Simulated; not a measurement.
# BF₃H₂Se: a short trajectory

What does BF₃H₂Se do in its first 20 fs with a Nosé-Hoover thermostat, with the temperature set to 1000 K?

Computed with an electronic-structure code, Gaussian basis. Level: BLYP/6-31G*.

### Step 1. Structure used throughout

The structure was relaxed beforehand with PBE0-D4 in a triple-zeta def2 set.

7 atoms, charge 0, spin multiplicity 1.

Atoms are counted from 1 here; the program's logs count them from 0.

Bond lengths: F1–B2 1.316 Å, B2–F3 1.317 Å, B2–F4 1.316 Å, Se5–H6 1.467 Å, Se5–H7 1.467 Å. Angles: F1–B2–F3 119.7°, F1–B2–F4 119.9°, F3–B2–F4 119.7°, H6–Se5–H7 91.2°.

### Step 2. Dynamics

The input, in.yaml:

```yaml
crystal:
  periodic: [false, false, false]
  atoms:
    - {symbol: F, position_ang: [0.239454, -1.087466, 1.678233]}
    - {symbol: B, position_ang: [0.312819, -1.247318, 0.373759]}
    - {symbol: F, position_ang: [-0.782054, -1.495468, -0.315434]}
    - {symbol: F, position_ang: [1.488180, -1.356481, -0.208694]}
    - {symbol: Se, position_ang: [0.170644, 1.745369, -0.147846]}
    - {symbol: H, position_ang: [-1.264243, 1.810083, 0.151899]}
    - {symbol: H, position_ang: [-0.103600, 1.563180, -1.577716]}
basis:
  gaussian: {orbitals: "6-31G*"}
hamiltonian: {xc: {name: BLYP}}
md: {timestep: 1 fs, n_steps: 20, ensemble: nvt_nose_hoover, temperature: 1000, initial_velocities: maxwell_boltzmann, seed: 100}
```

Launch:

```
> dft run in.yaml --threads 4 --pin off --events-out ev --progress --plain --max-ram 10444MiB
```

What it wrote:

```text
Functional definition: BLYP
  name "BLYP"
  cite "Becke, Phys. Rev. A 38, 3098 (1988) doi:10.1103/PhysRevA.38.3098"
  cite "Lee, Yang & Parr, Phys. Rev. B 37, 785 (1988) doi:10.1103/PhysRevB.37.785"
  parameter beta = 0.0042
  parameter a = 0.04918
  parameter b = 0.132
  parameter c = 0.2533
  parameter d = 0.349
  exchange = b88_x(beta = beta)
  correlation = lyp_c(a = a, b = b, c = c, d = d)
985 factors; their error is unknown
mean field evaluation 1: about -74202.4833 eV, gradient 4.6e1 eV
mean field evaluation 2: about -74197.1268 eV, gradient 7.8e1 eV
mean field evaluation 4: about -74205.4747 eV, gradient 9.2e-1 eV
mean field evaluation 8: about -74205.4075 eV, gradient 4.1e-2 eV
mean field -74205.40752014 eV, -2726.9984281333 hartree, gradient 2.9e-5 eV, S^2 0.000000; 0 other end points of the search recorded, 0 dependent functions left out
the calculation of the forces begins
reference -74205.40779258 eV, -2726.9984381452 hartree; 34, 34 occupied and 65, 65 virtual orbitals, 985 factors
md step     0: t =     0.00 fs  T =  1000.0 K  F+E_penalty+E_count = -74205.40752014 eV  E_kin = 0.646300 eV  conserved = -74204.76122014 eV  (25 SCF iters)
these checks for a lower state are left out or cut short: starts, cluster_reference, orbital_swaps, neighbouring_geometries, increment
985 factors; their error is unknown
mean field evaluation 16: about -74205.4531 eV, gradient 2.4e0 eV
mean field -74205.40256629 eV, -2726.9982460828 hartree, gradient 1.7e-5 eV, S^2 0.000000; 0 other end points of the search recorded, 0 dependent functions left out
the calculation of the forces begins
reference -74205.40284015 eV, -2726.9982561471 hartree; 34, 34 occupied and 65, 65 virtual orbitals, 985 factors
md step     1: t =     1.00 fs  T =   992.2 K  F+E_penalty+E_count = -74205.40256629 eV  E_kin = 0.641264 eV  conserved = -74204.76130279 eV  (28 SCF iters)
these checks for a lower state are left out or cut short: starts, cluster_reference, orbital_swaps, neighbouring_geometries, increment
985 factors; their error is unknown
mean field -74205.33202938 eV, -2726.9956538990 hartree, gradient 1.7e-5 eV, S^2 0.000000; 0 other end points of the search recorded, 0 dependent functions left out
the calculation of the forces begins
reference -74205.33230539 eV, -2726.9956640423 hartree; 34, 34 occupied and 65, 65 virtual orbitals, 985 factors
md step     2: t =     2.00 fs  T =   886.3 K  F+E_penalty+E_count = -74205.33202938 eV  E_kin = 0.572827 eV  conserved = -74204.75920525 eV  (27 SCF iters)
these checks for a lower state are left out or cut short: starts, cluster_reference, orbital_swaps, neighbouring_geometries, increment
985 factors; their error is unknown
mean field evaluation 32: about -74205.2261 eV, gradient 2.6e-1 eV
mean field -74205.22614838 eV, -2726.9917628442 hartree, gradient 1.7e-5 eV, S^2 0.000000; 0 other end points of the search recorded, 0 dependent functions left out
the calculation of the forces begins
reference -74205.22642649 eV, -2726.9917730645 hartree; 34, 34 occupied and 65, 65 virtual orbitals, 985 factors
md step     3: t =     3.00 fs  T =   726.6 K  F+E_penalty+E_count = -74205.22614838 eV  E_kin = 0.469612 eV  conserved = -74204.75655272 eV  (28 SCF iters)
these checks for a lower state are left out or cut short: starts, cluster_reference, orbital_swaps, neighbouring_geometries, increment
985 factors; their error is unknown
mean field -74205.12535883 eV, -2726.9880588966 hartree, gradient 1.6e-5 eV, S^2 0.000000; 0 other end points of the search recorded, 0 dependent functions left out
the calculation of the forces begins
reference -74205.12563833 eV, -2726.9880691678 hartree; 34, 34 occupied and 65, 65 virtual orbitals, 985 factors
md step     4: t =     4.00 fs  T =   573.8 K  F+E_penalty+E_count = -74205.12535883 eV  E_kin = 0.370849 eV  conserved = -74204.75456033 eV  (29 SCF iters)
these checks for a lower state are left out or cut short: starts, cluster_reference, orbital_swaps, neighbouring_geometries, increment
985 factors; their error is unknown
mean field -74205.06089941 eV, -2726.9856900564 hartree, gradient 1.5e-5 eV, S^2 0.000000; 0 other end points of the search recorded, 0 dependent functions left out
the calculation of the forces begins
reference -74205.06117952 eV, -2726.9857003504 hartree; 34, 34 occupied and 65, 65 virtual orbitals, 985 factors
md step     5: t =     5.00 fs  T =   475.4 K  F+E_penalty+E_count = -74205.06089941 eV  E_kin = 0.307239 eV  conserved = -74204.75376742 eV  (28 SCF iters)
these checks for a lower state are left out or cut short: starts, cluster_reference, orbital_swaps, neighbouring_geometries, increment
985 factors; their error is unknown
mean field -74205.04538163 eV, -2726.9851197888 hartree, gradient 1.5e-5 eV, S^2 0.000000; 0 other end points of the search recorded, 0 dependent functions left out
the calculation of the forces begins
reference -74205.04566177 eV, -2726.9851300834 hartree; 34, 34 occupied and 65, 65 virtual orbitals, 985 factors
md step     6: t =     6.00 fs  T =   450.7 K  F+E_penalty+E_count = -74205.04538163 eV  E_kin = 0.291292 eV  conserved = -74204.75427656 eV  (28 SCF iters)
these checks for a lower state are left out or cut short: starts, cluster_reference, orbital_swaps, neighbouring_geometries, increment
985 factors; their error is unknown
mean field evaluation 64: about -74205.0707 eV, gradient 1.4e-5 eV
mean field -74205.07074217 eV, -2726.9860517712 hartree, gradient 1.4e-5 eV, S^2 0.000000; 0 other end points of the search recorded, 0 dependent functions left out
the calculation of the forces begins
reference -74205.07102185 eV, -2726.9860620494 hartree; 34, 34 occupied and 65, 65 virtual orbitals, 985 factors
md step     7: t =     7.00 fs  T =   487.6 K  F+E_penalty+E_count = -74205.07074217 eV  E_kin = 0.315152 eV  conserved = -74204.75589191 eV  (28 SCF iters)
these checks for a lower state are left out or cut short: starts, cluster_reference, orbital_swaps, neighbouring_geometries, increment
985 factors; their error is unknown
mean field -74205.11167411 eV, -2726.9875559924 hartree, gradient 1.3e-5 eV, S^2 0.000000; 0 other end points of the search recorded, 0 dependent functions left out
the calculation of the forces begins
reference -74205.11195302 eV, -2726.9875662420 hartree; 34, 34 occupied and 65, 65 virtual orbitals, 985 factors
md step     8: t =     8.00 fs  T =   547.9 K  F+E_penalty+E_count = -74205.11167411 eV  E_kin = 0.354103 eV  conserved = -74204.75803434 eV  (27 SCF iters)
these checks for a lower state are left out or cut short: starts, cluster_reference, orbital_swaps, neighbouring_geometries, increment
985 factors; their error is unknown
mean field -74205.13563987 eV, -2726.9884367177 hartree, gradient 1.3e-5 eV, S^2 0.000000; 0 other end points of the search recorded, 0 dependent functions left out
the calculation of the forces begins
reference -74205.13591782 eV, -2726.9884469321 hartree; 34, 34 occupied and 65, 65 virtual orbitals, 985 factors
md step     9: t =     9.00 fs  T =   583.0 K  F+E_penalty+E_count = -74205.13563987 eV  E_kin = 0.376761 eV  conserved = -74204.75955205 eV  (28 SCF iters)
these checks for a lower state are left out or cut short: starts, cluster_reference, orbital_swaps, neighbouring_geometries, increment
985 factors; their error is unknown
mean field -74205.12126029 eV, -2726.9879082781 hartree, gradient 1.2e-5 eV, S^2 0.000000; 0 other end points of the search recorded, 0 dependent functions left out
the calculation of the forces begins
reference -74205.12153733 eV, -2726.9879184591 hartree; 34, 34 occupied and 65, 65 virtual orbitals, 985 factors
md step    10: t =    10.00 fs  T =   561.9 K  F+E_penalty+E_count = -74205.12126029 eV  E_kin = 0.363147 eV  conserved = -74204.75902936 eV  (27 SCF iters)
these checks for a lower state are left out or cut short: starts, cluster_reference, orbital_swaps, neighbouring_geometries, increment
985 factors; their error is unknown
mean field -74205.07853292 eV, -2726.9863380761 hartree, gradient 1.1e-5 eV, S^2 0.000000; 0 other end points of the search recorded, 0 dependent functions left out
the calculation of the forces begins
reference -74205.07880930 eV, -2726.9863482329 hartree; 34, 34 occupied and 65, 65 virtual orbitals, 985 factors
md step    11: t =    11.00 fs  T =   500.3 K  F+E_penalty+E_count = -74205.07853292 eV  E_kin = 0.323345 eV  conserved = -74204.75635977 eV  (28 SCF iters)
these checks for a lower state are left out or cut short: starts, cluster_reference, orbital_swaps, neighbouring_geometries, increment
985 factors; their error is unknown
mean field evaluation 96: about -74205.0475 eV, gradient 2.7e-5 eV
mean field -74205.04753910 eV, -2726.9851990743 hartree, gradient 1.1e-5 eV, S^2 0.000000; 0 other end points of the search recorded, 0 dependent functions left out
the calculation of the forces begins
reference -74205.04781506 eV, -2726.9852092155 hartree; 34, 34 occupied and 65, 65 virtual orbitals, 985 factors
md step    12: t =    12.00 fs  T =   456.1 K  F+E_penalty+E_count = -74205.04753910 eV  E_kin = 0.294780 eV  conserved = -74204.75419213 eV  (27 SCF iters)
these checks for a lower state are left out or cut short: starts, cluster_reference, orbital_swaps, neighbouring_geometries, increment
985 factors; their error is unknown
mean field -74205.05928771 eV, -2726.9856308276 hartree, gradient 1.1e-5 eV, S^2 0.000000; 0 other end points of the search recorded, 0 dependent functions left out
the calculation of the forces begins
reference -74205.05956333 eV, -2726.9856409563 hartree; 34, 34 occupied and 65, 65 virtual orbitals, 985 factors
md step    13: t =    13.00 fs  T =   473.0 K  F+E_penalty+E_count = -74205.05928771 eV  E_kin = 0.305681 eV  conserved = -74204.75532733 eV  (28 SCF iters)
these checks for a lower state are left out or cut short: starts, cluster_reference, orbital_swaps, neighbouring_geometries, increment
985 factors; their error is unknown
mean field -74205.09742005 eV, -2726.9870321653 hartree, gradient 1.2e-5 eV, S^2 0.000000; 0 other end points of the search recorded, 0 dependent functions left out
the calculation of the forces begins
reference -74205.09769550 eV, -2726.9870422878 hartree; 34, 34 occupied and 65, 65 virtual orbitals, 985 factors
md step    14: t =    14.00 fs  T =   527.7 K  F+E_penalty+E_count = -74205.09742005 eV  E_kin = 0.341023 eV  conserved = -74204.75846100 eV  (28 SCF iters)
these checks for a lower state are left out or cut short: starts, cluster_reference, orbital_swaps, neighbouring_geometries, increment
985 factors; their error is unknown
mean field -74205.11607708 eV, -2726.9877177986 hartree, gradient 1.3e-5 eV, S^2 0.000000; 0 other end points of the search recorded, 0 dependent functions left out
the calculation of the forces begins
reference -74205.11635293 eV, -2726.9877279356 hartree; 34, 34 occupied and 65, 65 virtual orbitals, 985 factors
md step    15: t =    15.00 fs  T =   554.6 K  F+E_penalty+E_count = -74205.11607708 eV  E_kin = 0.358442 eV  conserved = -74204.76010375 eV  (27 SCF iters)
these checks for a lower state are left out or cut short: starts, cluster_reference, orbital_swaps, neighbouring_geometries, increment
985 factors; their error is unknown
mean field -74205.08901024 eV, -2726.9867231103 hartree, gradient 1.3e-5 eV, S^2 0.000000; 0 other end points of the search recorded, 0 dependent functions left out
the calculation of the forces begins
reference -74205.08928713 eV, -2726.9867332860 hartree; 34, 34 occupied and 65, 65 virtual orbitals, 985 factors
md step    16: t =    16.00 fs  T =   514.9 K  F+E_penalty+E_count = -74205.08901024 eV  E_kin = 0.332767 eV  conserved = -74204.75914383 eV  (28 SCF iters)
these checks for a lower state are left out or cut short: starts, cluster_reference, orbital_swaps, neighbouring_geometries, increment
985 factors; their error is unknown
mean field evaluation 128: about -74205.0896 eV, gradient 1.5e0 eV
mean field -74205.02823338 eV, -2726.9844896019 hartree, gradient 1.2e-5 eV, S^2 0.000000; 0 other end points of the search recorded, 0 dependent functions left out
the calculation of the forces begins
reference -74205.02851146 eV, -2726.9844998212 hartree; 34, 34 occupied and 65, 65 virtual orbitals, 985 factors
md step    17: t =    17.00 fs  T =   425.0 K  F+E_penalty+E_count = -74205.02823338 eV  E_kin = 0.274667 eV  conserved = -74204.75687650 eV  (28 SCF iters)
these checks for a lower state are left out or cut short: starts, cluster_reference, orbital_swaps, neighbouring_geometries, increment
985 factors; their error is unknown
mean field -74204.96711847 eV, -2726.9822436704 hartree, gradient 1.3e-5 eV, S^2 0.000000; 0 other end points of the search recorded, 0 dependent functions left out
the calculation of the forces begins
reference -74204.96739734 eV, -2726.9822539189 hartree; 34, 34 occupied and 65, 65 virtual orbitals, 985 factors
985 factors; their error is unknown
mean field evaluation 160: about -74204.9671 eV, gradient 2.8e-5 eV
mean field -74204.96711847 eV, -2726.9822436704 hartree, gradient 1.3e-5 eV, S^2 0.000000; 1 other end points of the search recorded, 0 dependent functions left out
the calculation of the forces begins
reference -74204.96739734 eV, -2726.9822539189 hartree; 34, 34 occupied and 65, 65 virtual orbitals, 985 factors
md step    18: t =    18.00 fs  T =   334.2 K  F+E_penalty+E_count = -74204.96711847 eV  E_kin = 0.215965 eV  conserved = -74204.75482336 eV  (27 SCF iters)
these checks for a lower state are left out or cut short: starts, cluster_reference, orbital_swaps, neighbouring_geometries, increment
985 factors; their error is unknown
mean field -74204.93732354 eV, -2726.9811487270 hartree, gradient 1.5e-5 eV, S^2 0.000000; 0 other end points of the search recorded, 0 dependent functions left out
the calculation of the forces begins
reference -74204.93760268 eV, -2726.9811589854 hartree; 34, 34 occupied and 65, 65 virtual orbitals, 985 factors
md step    19: t =    19.00 fs  T =   290.2 K  F+E_penalty+E_count = -74204.93732354 eV  E_kin = 0.187530 eV  conserved = -74204.75378663 eV  (28 SCF iters)
these checks for a lower state are left out or cut short: starts, cluster_reference, orbital_swaps, neighbouring_geometries, increment
985 factors; their error is unknown
mean field -74204.95526329 eV, -2726.9818080007 hartree, gradient 1.5e-5 eV, S^2 0.000000; 0 other end points of the search recorded, 0 dependent functions left out
the calculation of the forces begins
reference -74204.95554224 eV, -2726.9818182521 hartree; 34, 34 occupied and 65, 65 virtual orbitals, 985 factors
985 factors; their error is unknown
mean field evaluation 192: about -74204.9553 eV, gradient 4.6e-5 eV
mean field -74204.95526329 eV, -2726.9818080007 hartree, gradient 1.5e-5 eV, S^2 0.000000; 1 other end points of the search recorded, 0 dependent functions left out
the calculation of the forces begins
reference -74204.95554224 eV, -2726.9818182521 hartree; 34, 34 occupied and 65, 65 virtual orbitals, 985 factors
md step    20: t =    20.00 fs  T =   318.1 K  F+E_penalty+E_count = -74204.95526329 eV  E_kin = 0.205603 eV  conserved = -74204.75399636 eV  (27 SCF iters)
Total energy: -74204.95554224 eV, -2726.9818182521 hartree
Atom 0 at     0.223068    -1.086366     1.689131 Å, force     0.568103     0.510253    -1.648236 eV/Å
Atom 1 at     0.321673    -1.156547     0.295631 Å, force     1.539585    -1.223932     2.660091 eV/Å
Atom 2 at    -0.814063    -1.471900    -0.272291 Å, force    -0.581583    -0.016580    -1.319568 eV/Å
Atom 3 at     1.572098    -1.419282    -0.224606 Å, force    -1.679857     0.755780     0.233348 eV/Å
Atom 4 at     0.159327     1.730004    -0.140250 Å, force    -1.484416     1.097440    -1.744779 eV/Å
Atom 5 at    -1.336794     2.236316    -0.213146 Å, force     1.182280    -0.612785     0.476182 eV/Å
Atom 6 at     0.091073     2.085974    -1.688526 Å, force     0.455888    -0.510177     1.342963 eV/Å
Dipole moment:    -0.177397     0.416561    -0.286355 e Å
```

Run time: 12 s. Hardware: 4 threads of Intel Xeon Platinum 8488C, shared host.

### Step 3. Frames and traces

Step by step, with energies from the first frame:

```
time (fs)  T (K)  potential (meV)  conserved (meV)  Se5–H7 (Å)
      0.0   1000              0.0             0.00       1.467
      1.0    992              5.0            -0.08       1.500
      2.0    886             75.5             2.02       1.534
      3.0    727            181.4             4.67       1.563
      4.0    574            282.2             6.66       1.581
      5.0    475            346.6             7.45       1.588
      6.0    451            362.1             6.94       1.581
      7.0    488            336.8             5.33       1.561
      8.0    548            295.8             3.19       1.531
      9.0    583            271.9             1.67       1.496
     10.0    562            286.3             2.19       1.460
     11.0    500            329.0             4.86       1.432
     12.0    456            360.0             7.03       1.417
     13.0    473            348.2             5.89       1.421
     14.0    528            310.1             2.76       1.442
     15.0    555            291.4             1.12       1.475
     16.0    515            318.5             2.08       1.512
     17.0    425            379.3             4.34       1.547
     18.0    334            440.4             6.40       1.574
     19.0    290            470.2             7.43       1.589
     20.0    318            452.3             7.22       1.590
```

Positions (Å) and forces (eV/Å) at 20.0 fs:

```xyz
7

F     0.223   -1.086    1.689    0.568    0.510   -1.648
B     0.322   -1.157    0.296    1.540   -1.224    2.660
F    -0.814   -1.472   -0.272   -0.582   -0.017   -1.320
F     1.572   -1.419   -0.225   -1.680    0.756    0.233
Se    0.159    1.730   -0.140   -1.484    1.097   -1.745
H    -1.337    2.236   -0.213    1.182   -0.613    0.476
H     0.091    2.086   -1.689    0.456   -0.510    1.343
```

### Step 4. Results

| quantity | value |
| --- | --- |
| length | 20 steps of 1.0 fs |
| temperature, first and last frame | 1000, 318 K |
| temperature, second half | mean 451 K, from 290 to 562 K |
| swing of the potential | 470 meV |
| largest change of the conserved energy | 7.45 meV |
| range of Se5–H7 | 1.417 to 1.590 Å |

**Reading.** From 1000 K at the start the temperature swings between 290 and 1000 K: with 7 atoms it has no steady value yet; starting near a minimum, about half of the kinetic energy flows into the potential. The conserved energy moves by 7.45 meV, 1.6 % of the potential's swing, so the step is short enough for this stretch. Se5–H7 swings most, by 0.17 Å; no bond breaks. A run of 20 fs gives no averages.
